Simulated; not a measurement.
# GaNi: a trial structure relaxed

Where does this trial cell of GaNi go when cell and atoms are let free?

Program: an electronic-structure code. Level of theory: DFT PBE, scalar-relativistic, plane waves, PAW. These are calculated values, not measurements.

## (1) Starting point

Symmetry: Pm-3m, No. 221, cubic system. The conventional cell has a = 3.162 Å, b = 3.162 Å, c = 3.162 Å, α = 90.00°, β = 90.00°, γ = 90.00°. Ga (site symmetry m-3m) has 8 Ni at 2.74 Å as nearest neighbours. Ni (site symmetry m-3m) has 8 Ga at 2.74 Å as nearest neighbours.

Coordinates:

```xyz
2
Lattice="3.1625 0.0000 0.0000 0.0000 3.1625 0.0000 0.0000 0.0000 3.1625" Properties=species:S:1:pos:R:3 pbc="T T T"
Ga    0.0000    0.0000    0.0000
Ni    1.5812    1.5812    1.5812
```

The cell is invented: species swapped into a database cell of ZrOs (Pm-3m, No. 221), with Ni on the Zr sites and Ga on the Os sites. The dimensions are guesses.

## (2) A first look at the guess

Input file input.yaml:

```yaml
crystal:
  lattice:
    - [3.16246056, 0.0, 0.0]
    - [0.0, 3.16246056, 0.0]
    - [0.0, 0.0, 3.16246056]
  atoms:
    - { symbol: Ga, position: [0.0, 0.0, 0.0] }
    - { symbol: Ni, position: [0.5, 0.5, 0.5], spin: 2.0 }
basis:
  ecutwfc: 420
kpoints:
  mp_grid: { grid: [6, 6, 6] }
hamiltonian:
  xc: pbe
scf:
  occupations: { method: gaussian, width: 0.1 }
  lower_state_search: "off"
output:
  forces: true
  stress: true
  eigenvalues: true
  populations: true
magnetization:
  spin_polarized: true
```

Started as:

```
$ dft run input.yaml --threads 1 --pin off --max-ram 2560MiB --backend cpu --events-out ev --progress --plain --runs-dir out
```

What it wrote, cut to the lines that bear on the results:

```text
Warning: RAYON_NUM_THREADS=1 ignored (pool sized by the plan → 1); use --threads N
[...]
Pseudopotentials: kind: paw
Pseudopotential: Ga, paw, valence charge 13, recommended cutoff 420 eV (normal), Ga.paw
Pseudopotential: Ni, paw, valence charge 18, recommended cutoff 420 eV (normal), Ni.paw
Functional definition: PBE
[...]
Crystal: 2 atoms, lattice volume = 31.628 Å³
Basis set: ecut = 420 eV, 619 PW (Γ), exchange–correlation on 48×48×48 points (8 copies of the dense FFT grid, shifted against one another)
Bands: 21, of which v1, the nominal top of the filled ones, is band 16 counted from 1 (15 counted from 0)
Symmetry: 48 space group operations
Space group: Pm-3m (ITA 221), of the structure as read, at distance tolerance 3.2e-5 Å
Magnetic group: BNS 221.92 (UNI 1594), of the structure as read, at distance tolerance 3.2e-5 Å
k-points: 20 of 216
[...]
Starting moments: Σ|m| = 2 μB on 1 of 2 sites
[...]
SCF iter   1: F=—  HF=-9623.520826 eV  |F-HF|=—  |Δ(HF+E_count)|=         —  Δρ=2.17e-1 (↑4.62e-2 ↓2.17e-1)  dr2=8.63e0  dr2_m=4.76e0  M=0.395 μB ∫|m|=0.443 μB  β_m=0.30  ethr=3.10e-3  ⟨swp⟩=5.5  Hψ=3488  notcnv=0
[...]
spin-set hold released at iteration 3 (the charge has settled, or the pull on large starting moments outlasts its swing): the magnetisation degrees of freedom join the quasi-Newton model from the next iteration; the mixer history was flushed
[...]
SCF iter  16: F=-9622.908290 eV  HF=-9622.908290 eV  |F-HF|=3.27e-11  |Δ(HF+E_count)|=   1.37e-9  Δρ=2.62e-7 (↑1.33e-7 ↓2.62e-7)  dr2=4.59e-11  dr2_m=4.02e-12  M=0.000 μB ∫|m|=0.000 μB  ethr=5.50e-12  ⟨swp⟩=1.4  Hψ=1900  notcnv=0
WARN: the starting moments were not kept: the SCF closed with an absolute magnetisation of 3.4e-6 μB, where they sum to 2 μB in size (1 site). That is at most 0.1 of that sum. Measured as dr2_m measures the in/out step, that magnetisation stands 1.2e-11 eV from none, at or under the [...]
SCF converged after 16 iterations
Magnetization: 0.0000 μB (15.5000 up, 15.5000 down)
Absolute magnetization: 0.0000 μB (∫|ρ↑−ρ↓|, with the PAW one-centre terms)
Spin contamination: 0.0000 ħ² per cell (⟨S²⟩ above its minimum at these occupations)
Per-site moments (μB) at R_I (Å): [(-4.6616498456963205e-7, 1.1297431131633744), (2.4487036307561524e-6, 1.1297431131633744)]
Free energy (F): -9622.908290 eV
[...]
E sigma→0 (E₀):  -9622.903356 eV
Entropy (-TS):   -0.009868 eV (-4.934 meV/atom)
Fermi energy:    11.666199 eV
[...]
--- Forces (eV/Å), atoms counted from 1 ---
  atom   1  Ga    -0.00000000     0.00000000     0.00000000
  atom   2  Ni     0.00000000     0.00000000    -0.00000000
[...]
--- Stress (GPa, compression-positive) ---
      -18.875628       0.000000       0.000000
       -0.000000     -18.875628       0.000000
        0.000000       0.000000     -18.875628
  P = ⅓ Tr σ = -18.8756 GPa (-188.756 kbar)
--- Band table (eV; the first three rows and the last of 40) ---
  k-point 0 ↑: bands = ["-91.0210", "-51.4354", "-51.4354", "-51.4354", "-3.0861", "-3.0861", "-2.9306", "-2.9306", "-2.9306", "1.6946", "9.7400", "9.7400", "10.7106", "10.7106", "10.7106", "15.9514", "15.9514", "15.9514", "19.4571", "20.8918", "20.8918"]
[...]
--- Löwdin populations: 2 sites ---
  site symbol       q [e]    m [muB]
     0     Ga     13.4808    -0.0000
     1     Ni     17.3943     0.0000
  spilling = 0.004031 (of n_electrons = 31.000000)
```

Run time: 4.8 s. Hardware: 1 thread of Intel Xeon Platinum 8375C at 2.90GHz (Ice Lake), shared host; peak memory 0.35 GiB.

Per atom:

```tsv
atom	Löwdin electrons
Ga1	13.48
Ni2	17.39
```

From the probe: pressure -18.9 GPa, largest force 0.00 eV/Å, gap on this mesh none (metal). A guess like this is first relaxed loosely on the coarse mesh.

## (3) Coarse relaxation

input.yaml, as its differences from that of step 2:

```diff
@@ -24 +24,6 @@
   spin_polarized: true
+relax:
+  adjacent_minimum: "off"
+  f_tol: 0.04
+  max_steps: 70
+  cell: { stress_tol: 0.4 }
```

Started as:

```
$ dft run input.yaml --threads 1 --pin off --max-ram 2560MiB --backend cpu --events-out ev --progress --plain --runs-dir out
```

What it wrote:

```text
Warning: RAYON_NUM_THREADS=1 ignored (pool sized by the plan → 1); use --threads N
Engine: dft, x86_64-unknown-linux-gnu
[... 4 set-up lines as earlier in the session ...]
  parameter kappa = 0.804
  parameter beta = 0.06672455060314922
  exchange = pbe_x(kappa = kappa, mu = beta*pi^2/3)
  correlation = pbe_c(beta = beta)
Crystal: 2 atoms, lattice volume = 31.628 Å³
Basis set: ecut = 420 eV, 619 PW (Γ), exchange–correlation on 48×48×48 points (8 copies of the dense FFT grid, shifted against one another)
Bands: 21, of which v1, the nominal top of the filled ones, is band 16 counted from 1 (15 counted from 0)
[... 2 set-up lines as earlier in the session ...]
Magnetic group: BNS 221.92 (UNI 1594), of the structure as read, at distance tolerance 3.2e-5 Å
k-points: 20 of 216
Non-local potential: Ga, projectors of the file, l = 0: 2, l = 1: 2, l = 2: 3, l = 3: 1
Non-local potential: Ni, projectors of the file, l = 0: 3, l = 1: 2, l = 2: 3, l = 3: 1
PAW form: soft (Blöchl's): semilocal exchange-correlation on the pseudo side does not see the compensation charge
PAW one-centre angular grid: Ga, 590 points (default); XC on 64 Gauss nodes
PAW one-centre angular grid: Ni, 590 points (default); XC on 64 Gauss nodes
Initial density: superposition of atomic densities (chi_scale 0.1, normalization cell)
Starting moments: Σ|m| = 2 μB on 1 of 2 sites
Initial wavefunctions: pseudopotential atomic-orbital guess
Functional: x = pbe(κ = 0.804, μ = 0.2195149727645171), c = pbe(β = 0.06672455060314922)
SCF iter   1: F=—  HF=-9623.520826 eV  |F-HF|=—  |Δ(HF+E_count)|=         —  Δρ=2.17e-1 (↑4.62e-2 ↓2.17e-1)  dr2=8.63e0  dr2_m=4.76e0  M=0.395 μB ∫|m|=0.443 μB  β_m=0.30  ethr=3.10e-3  ⟨swp⟩=5.5  Hψ=3488  notcnv=0
preconditioner: auto → none  [insulator: Δε(μ)=0.117 eV  Ē_g=14.184 eV  σ=0.100 eV  W_gap=0.52  n_scr=6 (ndim 8)  ℏωp=31.7 eV  f_vac=0.000  D(μ)=0.85/eV (n_scr^D=6)  ε∞_Penn≈6.0]
SCF iter   2: F=—  HF=-9624.719976 eV  |F-HF|=—  |Δ(HF+E_count)|=    1.20e0  Δρ=1.90e-1 (↑1.90e-1 ↓1.29e-1)  dr2=2.34e1  dr2_m=3.37e-1  M=1.373 μB ∫|m|=1.675 μB  β_m=0.30  ethr=3.10e-3  ⟨swp⟩=3.6  Hψ=2160  notcnv=0  defer=55
SCF iter   3: F=—  HF=-9622.491739 eV  |F-HF|=—  |Δ(HF+E_count)|=    2.23e0  Δρ=1.19e-1 (↑8.45e-2 ↓1.19e-1)  dr2=4.23e-1  dr2_m=2.98e0  M=0.632 μB ∫|m|=0.817 μB  β_m=0.30  ethr=3.10e-3  ⟨swp⟩=2.9  Hψ=2064  notcnv=0  defer=46
Mixer restart at iter 3: flushing history
spin-set hold released at iteration 3 (the charge has settled, or the pull on large starting moments outlasts its swing): the magnetisation degrees of freedom join the quasi-Newton model from the next iteration; the mixer history was flushed
SCF iter   4: F=—  HF=-9622.681685 eV  |F-HF|=—  |Δ(HF+E_count)|=   1.90e-1  Δρ=8.79e-2 (↑8.79e-2 ↓4.21e-2)  dr2=5.05e-1  dr2_m=1.20e0  M=0.694 μB ∫|m|=0.913 μB  β_m=0.44  ethr=1.37e-3  ⟨swp⟩=2.4  Hψ=1423  notcnv=0  defer=48
SCF iter   5: F=—  HF=-9623.347471 eV  |F-HF|=—  |Δ(HF+E_count)|=   6.66e-1  Δρ=1.52e-1 (↑1.44e-2 ↓1.52e-1)  dr2=5.25e0  dr2_m=1.73e0  M=0.340 μB ∫|m|=0.403 μB  β_m=0.21  ethr=1.37e-3  ⟨swp⟩=3.0  Hψ=1846  notcnv=0  defer=46  recentre
SCF iter   6: F=—  HF=-9622.784715 eV  |F-HF|=—  |Δ(HF+E_count)|=   5.63e-1  Δρ=5.20e-2 (↑5.20e-2 ↓4.39e-2)  dr2=1.46e-2  dr2_m=6.64e-1  M=0.449 μB ∫|m|=0.617 μB  β_m=0.34  ethr=1.37e-3  ⟨swp⟩=2.8  Hψ=1896  notcnv=0  defer=48
SCF iter   7: F=—  HF=-9622.899794 eV  |F-HF|=—  |Δ(HF+E_count)|=   1.15e-1  Δρ=1.04e-2 (↑1.04e-2 ↓5.45e-3)  dr2=2.59e-2  dr2_m=1.39e-2  M=0.241 μB ∫|m|=0.276 μB  β_m=0.70  ethr=4.69e-5  ⟨swp⟩=2.1  Hψ=1758  notcnv=0  defer=47
SCF iter   8: F=—  HF=-9622.905212 eV  |F-HF|=—  |Δ(HF+E_count)|=   5.42e-3  Δρ=4.73e-3 (↑4.73e-3 ↓2.50e-3)  dr2=2.05e-3  dr2_m=3.02e-3  M=0.144 μB ∫|m|=0.156 μB  β_m=0.78  ethr=4.69e-5  ⟨swp⟩=2.1  Hψ=1393  notcnv=0  defer=47
SCF iter   9: F=—  HF=-9622.907228 eV  |F-HF|=—  |Δ(HF+E_count)|=   2.02e-3  Δρ=2.98e-3 (↑1.88e-3 ↓2.98e-3)  dr2=5.64e-4  dr2_m=1.62e-3  M=0.110 μB ∫|m|=0.114 μB  β_m=0.73  ethr=6.62e-6  ⟨swp⟩=2.1  Hψ=1338  notcnv=0  defer=47
SCF iter  10: F=—  HF=-9622.907712 eV  |F-HF|=—  |Δ(HF+E_count)|=   4.84e-4  Δρ=1.44e-3 (↑1.36e-3 ↓1.44e-3)  dr2=5.04e-5  dr2_m=5.42e-4  M=0.074 μB ∫|m|=0.076 μB  β_m=0.76  ethr=1.82e-6  ⟨swp⟩=2.0  Hψ=1253  notcnv=0  defer=47
SCF iter  11: F=—  HF=-9622.908104 eV  |F-HF|=—  |Δ(HF+E_count)|=   3.92e-4  Δρ=8.03e-4 (↑8.03e-4 ↓5.18e-4)  dr2=2.26e-5  dr2_m=1.25e-4  M=0.040 μB ∫|m|=0.040 μB  β_m=0.88  ethr=1.63e-7  ⟨swp⟩=2.1  Hψ=1435  notcnv=0  defer=47
SCF iter  12: F=—  HF=-9622.908281 eV  |F-HF|=—  |Δ(HF+E_count)|=   1.77e-4  Δρ=2.96e-4 (↑2.96e-4 ↓2.07e-4)  dr2=2.67e-6  dr2_m=1.82e-5  M=-0.008 μB ∫|m|=0.009 μB  β_m=0.90  ethr=7.30e-8  ⟨swp⟩=2.1  Hψ=1472  notcnv=0  defer=47
SCF iter  13: F=—  HF=-9622.908289 eV  |F-HF|=—  |Δ(HF+E_count)|=   7.64e-6  Δρ=1.22e-4 (↑1.22e-4 ↓5.00e-5)  dr2=1.53e-6  dr2_m=2.10e-6  M=-0.003 μB ∫|m|=0.003 μB  β_m=0.95  ethr=8.61e-9  ⟨swp⟩=2.0  Hψ=1266  notcnv=0  defer=47
SCF iter  14: F=—  HF=-9622.908290 eV  |F-HF|=—  |Δ(HF+E_count)|=   1.00e-6  Δρ=3.35e-5 (↑3.35e-5 ↓4.95e-6)  dr2=2.83e-7  dr2_m=7.83e-8  M=-0.001 μB ∫|m|=0.001 μB  β_m=0.97  ethr=4.93e-9  ⟨swp⟩=2.0  Hψ=1025  notcnv=0  defer=47
iter 15 did not close the SCF: its close was put off for a magnetic moment that had not settled (scf_convergence_deferred on its scf_iter line)
SCF iter  15: F=-9622.908290 eV  HF=-9622.908290 eV  |F-HF|=1.67e-9  |Δ(HF+E_count)|=   1.45e-8  Δρ=1.43e-6 (↑1.43e-6 ↓1.39e-6)  dr2=1.78e-9  dr2_m=4.25e-11  M=-0.000 μB ∫|m|=0.000 μB  β_m=0.99  ethr=3.23e-10  ⟨swp⟩=8.4  Hψ=3617  notcnv=0
SCF iter  16: F=-9622.908290 eV  HF=-9622.908290 eV  |F-HF|=3.82e-11  |Δ(HF+E_count)|=  5.09e-11  Δρ=2.68e-7 (↑1.36e-7 ↓2.68e-7)  dr2=4.85e-11  dr2_m=4.09e-12  M=0.000 μB ∫|m|=0.000 μB  ethr=5.73e-12  ⟨swp⟩=1.4  Hψ=1907  notcnv=0
WARN: the starting moments were not kept: the SCF closed with an absolute magnetisation of 3.5e-6 μB, where they sum to 2 μB in size (1 site). That is at most 0.1 of that sum. Measured as dr2_m measures the in/out step, that magnetisation stands 1.2e-11 eV from none, at or under the dr2_threshold of 1.0e-7 eV: it is no larger than a step whose dr2_m would equal this threshold. The system may hold no moment; this SCF shows only that its start led to no more than that. To try another start: raise the starting moments (crystal.atoms[].spin, magnetization.per_species, magnetization.initial_magnetization, or on a non-collinear deck that types none of these the spinor_matrix: blocks that start its atoms; where the total moment is fixed, keep their sum and leave initial_magnetization as it is; typed ones take the place of any that the run laid by itself, positive ones on a crystal's lanthanoids without a Hubbard term where scf.initial_density.shell_occupations: [] is typed) or, if the notice of its spin-set hold's release reads "site moments contracting" or "site moments show no strong build", lengthen the hold (scf.mixing.spin_hold: { on: { confirm: 4 } }). Each may lead to a state that holds a moment. A second SCF, from the converged charge density, with the starting moments and any scf.initial_density.shell_occupations laid on it anew, would have followed, and was not run: the deck does not ask for one (magnetization.retry_lost_moments is false, the default). To let it run, set magnetization.retry_lost_moments: true and run the deck again, where that key's refused combinations let it; where memory then withholds it, that run's warning says so.
SCF 1 converged in 16 iterations: F = -9622.908290 eV  dr2 = 4.85e-11
relax step   1: F+E_penalty+E_count = -9622.90828972 eV  Δ(F+E_penalty+E_count) = +0.000e0 eV  max|allowed force component| = 8.651e-29 eV/Å  Δτ_max = 0.0000 Å  P = -18.876 GPa  Ω = 31.628 Å³  (16 SCF iters, dr2 threshold 1.00e-7 eV, accepted)
[... 24 lines left out ...]
relax step   2: F+E_penalty+E_count = -9623.34512002 eV  Δ(F+E_penalty+E_count) = -4.368e-1 eV  max|allowed force component| = 4.569e-30 eV/Å  Δτ_max = 0.0000 Å  P = -10.586 GPa  Ω = 27.224 Å³  energy of the carried Pulay correction = +1.518e-3 eV  (12 SCF iters, dr2 threshold 2.00e-7 eV, accepted)
[... 19 lines left out ...]
relax step   3: F+E_penalty+E_count = -9623.37221069 eV  Δ(F+E_penalty+E_count) = -2.709e-2 eV  max|allowed force component| = 3.073e-30 eV/Å  Δτ_max = 0.0000 Å  P = +12.327 GPa  Ω = 23.250 Å³  energy of the carried Pulay correction = +3.098e-3 eV  (11 SCF iters, dr2 threshold 2.00e-7 eV, accepted)
[... 19 lines left out ...]
relax step   4: F+E_penalty+E_count = -9623.42883087 eV  Δ(F+E_penalty+E_count) = -5.662e-2 eV  max|allowed force component| = 5.128e-30 eV/Å  Δτ_max = 0.0000 Å  P = -1.936 GPa  Ω = 25.232 Å³  energy of the carried Pulay correction = +2.282e-3 eV  (11 SCF iters, dr2 threshold 2.00e-7 eV, accepted)
[... 18 lines left out ...]
relax step   5: F+E_penalty+E_count = -9623.43098127 eV  Δ(F+E_penalty+E_count) = -2.150e-3 eV  max|allowed force component| = 3.090e-30 eV/Å  Δτ_max = 0.0000 Å  P = +0.010 GPa  Ω = 24.900 Å³  energy of the carried Pulay correction = +2.415e-3 eV  (10 SCF iters, dr2 threshold 2.00e-7 eV, accepted)
[... 13 lines left out ...]
relax step   6: F+E_penalty+E_count = -9623.42768345 eV  Δ(F+E_penalty+E_count) = +3.298e-3 eV  max|allowed force component| = 7.396e-30 eV/Å  Δτ_max = 0.0000 Å  P = +0.015 GPa  Ω = 24.900 Å³  stress off target by 1.52e-2 GPa  SCF on the basis re-selected at this cell (its energy is not comparable with the rows above)  (7 SCF iters)
basis re-selected at this cell: Δ(F+E_penalty+E_count) = +3.298e-3 eV, ΔP = +0.005 GPa vs the last step (what re-selecting the basis moved, of the pressure what is left beyond the Pulay correction that the steps carried, after the strain that the cell walked since its last selection, with what the two solves' SCF thresholds leave and, on support functions, any second-order correction that the steps lacked; it is no measure of the basis error at this ecutwfc). The dense FFT grid was sized anew with the basis: this SCF ran on 20×20×20 points, the steps before it on 24×24×24, so part of this shift can come from that change (see relax.cell in the input reference). This SCF's stress stands 1.52e-2 GPa from its target on what of the cell is left free (relax.cell.stress_tol is 4.00e-1 GPa) and its largest allowed force component is 7.40e-30 eV/Å (relax.f_tol is 4.00e-2 eV/Å): within both
SCF converged after 7 iterations
Magnetization: -0.0000 μB (15.5000 up, 15.5000 down)
Absolute magnetization: 0.0000 μB (∫|ρ↑−ρ↓|, with the PAW one-centre terms)
Spin contamination: 0.0000 ħ² per cell (⟨S²⟩ above its minimum at these occupations)
Per-site moments (μB) at R_I (Å): [(-1.0993724945300204e-7, 1.0431714363662772), (-1.959387849045591e-6, 1.0431714363662772)]
Free energy (F): -9623.427683 eV
Harris-Foulkes:  -9623.427683 eV  (|F-HF|=0.00e0)
Internal energy: -9623.419036 eV  (E = F + TS)
E sigma→0 (E₀):  -9623.423360 eV
Entropy (-TS):   -0.008647 eV (-4.324 meV/atom)
Fermi energy:    15.949204 eV
--- Per-component energies (eV) ---
  E_band       = -282.556456
  E_kinetic    = 402.031165
  E_local      = -5241.811500  (includes V_loc(G=0)·N_el)
  E_nonlocal   = 1066.134482
  E_hartree    = 2303.642056
  E_xc         = -154.345653
  E_vxc        = -168.106796  (∫ρ·V_xc dr)
  E_paw        = -3624.883868  (= ΣΔE_a)
  E_vpaw       = -948.088168  (= ΣTr[D̂ρ^β])
  E_aug_tail   = 0.000354  (compensation charges beyond the density's cutoff)
  E_ewald      = -4374.186072
  E_smearing   = -0.008647  (= −TS)
  E_closure    = 0.000000  (closes the sum)
  Σ components = -9623.427683   (vs F -9623.427683, Δ=0.00e0)
--- Forces (eV/Å), atoms counted from 1 ---
  atom   1  Ga    -0.00000000    -0.00000000    -0.00000000
  atom   2  Ni     0.00000000    -0.00000000     0.00000000
  max |Σ_I F_I| component: 1.47e-29 eV/Å
--- Stress (GPa, compression-positive) ---
        0.015230      -0.000000      -0.000000
       -0.000000       0.015230      -0.000000
       -0.000000      -0.000000       0.015230
  P = ⅓ Tr σ = 0.0152 GPa (0.152 kbar)
--- Band table (eV; the first three rows and the last of 40) ---
  k-point 0 ↑: bands = ["-87.1721", "-47.5842", "-47.5842", "-47.5842", "0.8091", "0.8091", "1.1159", "1.1159", "1.1159", "4.0842", "13.2120", "13.2120", "14.6345", "14.6345", "14.6345", "20.8309", "20.8309", "20.8309", "26.3185", "26.3185", "27.0765"]
  k-point 1 ↑: bands = ["-87.1718", "-47.5891", "-47.5839", "-47.5839", "0.8203", "0.8689", "1.0931", "1.0931", "1.1207", "4.5905", "13.0783", "13.2578", "14.3994", "14.3994", "14.6361", "17.9691", "21.6281", "21.6281", "26.4832", "26.9709", "30.6466"]
  k-point 2 ↑: bands = ["-87.1712", "-47.5989", "-47.5831", "-47.5831", "0.8429", "0.9815", "1.0480", "1.0480", "1.1303", "6.0962", "11.5788", "13.3520", "14.0069", "14.0069", "14.6392", "15.6555", "23.6861", "23.6861", "26.9543", "27.7508", "30.7524"]
  k-point 19 ↓: bands = ["-87.1687", "-47.6001", "-47.6001", "-47.6001", "0.8800", "0.8800", "0.8800", "1.2599", "1.2599", "11.9141", "11.9141", "11.9141", "15.0967", "15.0967", "16.3333", "19.4265", "19.4265", "19.4265", "19.9651", "19.9651", "19.9651"]
--- Relaxed structure (5 steps of the walk, 5 accepted, 1 SCFs on fresh bases) ---
  F+E_penalty+E_count = -9623.42768345 eV   max|allowed force component| = 7.396e-30 eV/Å   (the final SCF, on the basis selected at the relaxed cell)
  cell:  # Å, volume = 24.9002 Å³
    - [2.920122713197569, 1.8296334471678737e-33, 1.9259299443872352e-34]
    - [-1.3802497934775189e-33, 2.920122713197569, -1.925929944387236e-34]
    - [-7.0617431294198645e-34, -3.2098832406453937e-34, 2.920122713197569]
  atoms:
    - { symbol: Ga, position: [-2.5171888426014646e-33, 1.2179946012591897e-33, 5.711885626389312e-47] }
    - { symbol: Ni, position: [0.5, 0.5, 0.5] }
--- Löwdin populations: 2 sites ---
  site symbol       q [e]    m [muB]
     0     Ga     13.4769    -0.0000
     1     Ni     17.3922    -0.0000
  spilling = 0.004223 (of n_electrons = 31.000000)
```

Run time: 21 s. Hardware: 1 thread of Intel Xeon Platinum 8375C at 2.90GHz (Ice Lake), shared host; peak memory 0.37 GiB.

The steps of the relaxation:

```
step  E - E(step 1) (eV/cell)  largest force component (eV/Å)  pressure (GPa)  volume (Å³)
   1                   0.0000                          0.0000          -18.88        31.63
   2                  -0.4368                          0.0000          -10.59        27.22
   3                  -0.4639                          0.0000           12.33        23.25
   4                  -0.5205                          0.0000           -1.94        25.23
   5                  -0.5227                          0.0000            0.01        24.90
   6                  -0.5194                          0.0000            0.02        24.90
```

Step 1 is the start. Step 6 repeats the geometry before it on a plane-wave basis chosen anew for that cell, so its energy need not be comparable with the rows above.

|  | before | after | change |
| --- | --- | --- | --- |
| a (Å) | 3.162 | 2.920 | -7.7 % |
| b (Å) | 3.162 | 2.920 | -7.7 % |
| c (Å) | 3.162 | 2.920 | -7.7 % |
| volume (Å³/atom) | 15.81 | 12.45 | -21.3 % |
| shortest distance (Å) | 2.739 | 2.529 | -7.7 % |
| space group (0.01 Å) | Pm-3m | Pm-3m | same |

The run keeps the 48 symmetry operations of the start, so it could not have lowered the symmetry.

Site by site:

```tsv
atom	Löwdin electrons
Ga1	13.48
Ni2	17.39
```

[end of part 1 of 2]
